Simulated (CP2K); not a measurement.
# IrRu under changes of volume

One of the cells (13.924 Å³/atom); the others are scaled copies at fixed shape and fractional positions:

```
CELL_PARAMETERS angstrom
2.72491 0.00000 0.00000
-1.36246 2.35984 0.00000
0.00000 0.00000 4.33070
ATOMIC_POSITIONS crystal
Ir 0.00000 0.00000 0.50000
Ru 0.66667 0.33333 0.00000
```

The cell comes from a database or a generator and needn't be the stable form of this composition.

* Program: CP2K 2026.2
* Functional: PBE
* Potentials or basis: POTENTIAL_UZH Ir GTH-PBE-q17, Ru GTH-PBE-q16; TZVP-MOLOPT-PBE-GTH basis
* Density cutoff: 6123 eV
* k mesh: 11 × 11 × 6
* Occupations: fermi-dirac, width 0.05 eV
* Spin: no spin polarisation

| volume (Å³/atom) | energy over the lowest point (meV/atom) | pressure (GPa) |
| --- | --- | --- |
| 13.089 | 96.52 | 31.6 |
| 13.367 | ? | ? |
| 13.645 | 19.85 | 13.3 |
| 13.924 | 3.63 | 5.6 |
| 14.202 | 0.00 | -1.2 |
| 14.481 | 7.56 | -7.3 |
| 14.759 | 25.05 | -12.6 |

**Question.** What does the run at 13.367 Å³/atom give?

**Answer.** Energy over the lowest point 50.22 meV/atom; pressure 21.9 GPa.

Worked out: A Birch-Murnaghan fit of order 3 (a polynomial in V^(-2/3)) to the other rows has its minimum at 14.15 Å³/atom with B0 = V·E''(V) = 334 GPa and B' = 5.0 at fixed shape and positions, which overstates the stiffness. It gives 50.22 meV/atom at 13.367 Å³/atom, against the run's 50.22, and -dE/dV = 21.9 GPa, against 21.9.

Energies are extrapolated to zero smearing.

Caveats: the basis of atomic orbitals isn't converged, which shifts pressures, moduli and gaps.

Time and hardware: 7 timed runs behind this (PBE single point; inputs of 2 atoms) needed 2 to 3.1 min of wall time each (median 2.2 min), on one thread of Intel Xeon 6975P-C (Granite Rapids). Launch command: `OMP_NUM_THREADS=1 cp2k.psmp -i irru_eos.inp -o irru_eos.out`. The hosts were shared, so the times are rough.
